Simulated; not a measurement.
# WCl+ (septet): inputs that go wrong

2 inputs are run for WCl+ (septet) as typed; the log has to tell whether the result can be used and what must change.

Computed with an electronic-structure code, Gaussian basis. Level: the settings change from run to run.

13 further runs of the same task are left out: 2 for a known fault of the program, 6 that didn't finish, 5 set aside as unsound or not needed. Runs told in other sessions of the task aren't counted.

## 1. What is computed

The geometry is a PBE0/def2-TZVP stationary point (not a proven minimum). No spin-orbit coupling is included. Elements past krypton take def2 core potentials.

2 atoms, charge 1, spin multiplicity 7.

Atoms are counted from 1 here; the program's logs count them from 0.

Bond lengths: W1–Cl2 2.513 Å.

## 2. Input 1

Input file in.yaml:

```yaml
crystal:
  periodic: [false, false, false]
  atoms:
    - {symbol: W, position_ang: [0.000000, 0.000000, 0.000000]}
    - {symbol: Cl, position_ang: [0.000000, 0.000000, 2.513200]}
basis:
  gaussian: {orbitals: def2-mTZVP}
total_charge: 1
magnetization: {spin_polarized: false, initial_magnetization: 6}
correlation: {active_space: {ras: {orbitals: [7, 6, 40], electrons: 17, max_holes: 2, max_particles: 2}, fixed_orbitals: true}}
accuracy: high
```

Command:

```sh
$ dft run in.yaml --threads 1 --pin off --events-out ev --progress --plain --max-ram 2393MiB
```

Standard output:

```text
Functional definition: HF
  name "HF"
  cite "Fock, Z. Phys. 61, 126 (1930) doi:10.1007/BF01340294"
  parent pbe
  exchange = exact_x
  correlation = 0
1074 factors; integrals over basis functions are off by at most 3.6e-9 eV
mean field evaluation 1: about -14300.4382 eV, gradient 1.1e1 eV
mean field evaluation 2: about -14300.5317 eV, gradient 1.1e1 eV
mean field evaluation 4: about -14301.2411 eV, gradient 9.9e-1 eV
mean field evaluation 8: about -14301.2611 eV, gradient 2.6e-1 eV
mean field evaluation 16: about -14301.2672 eV, gradient 2.6e-8 eV
mean field evaluation 32: about -14301.2672 eV, gradient 3.5e-8 eV
mean field evaluation 64: about -14300.1550 eV, gradient 9.4e-6 eV
mean field evaluation 96: about -14298.6722 eV, gradient 1.3e1 eV
mean field evaluation 128: about -14301.2663 eV, gradient 2.5e-1 eV
mean field evaluation 160: about -14300.2475 eV, gradient 6.8e-1 eV
mean field -14301.26720969 eV, -525.5618762089 hartree, gradient 9.2e-8 eV, S^2 12.000000; 16 other end points of the search recorded, 0 dependent functions left out
reference -14301.26720969 eV, -525.5618762089 hartree; 18, 12 occupied and 40, 46 virtual orbitals, 1074 factors
Error: 17 electrons in 53 orbitals form no window around the highest filled level of the reference
```

Run time: 5.5 s. Hardware: 1 thread of Intel Xeon at 2.80GHz, shared host.

What is wrong: The run stopped with an error. The electron count of the restricted space is wrong. Fix: count the correlated electrons again.

## 3. Input 2

Input file in.yaml:

```yaml
crystal:
  periodic: [false, false, false]
  atoms:
    - {symbol: W, position_ang: [0.000000, 0.000000, 0.000000]}
    - {symbol: Cl, position_ang: [0.000000, 0.000000, 2.513200]}
basis:
  gaussian: {orbitals: def2-SVP}
total_charge: 1
magnetization: {spin_polarized: false, initial_magnetization: 7}
correlation: {active_space: {window: {electrons: 6, orbitals: 7}}}
output: {forces: true}
```

Same command.

Standard output:

```text
Error: a molecule whose nuclei and cores have a total charge of 31 cannot have a net charge of 1 together with 7 unpaired electrons
```

It took 0.03 s on 1 thread of Intel Xeon at 2.80GHz, shared host.

What is wrong: The run was refused. The number of unpaired electrons doesn't fit the electron count. Fix: make charge and initial_magnetization agree.

## 4. Summary

| input | level | ended | cause | time |
| --- | --- | --- | --- | --- |
| 1 | CISD/def2-mTZVP | stopped by an error | the electron count of the restricted space is wrong | 5.5 s |
| 2 | CASSCF(6,7)/def2-SVP | refused | the number of unpaired electrons doesn't fit the electron count | 0.03 s |

1 stopped by an error, 1 refused.
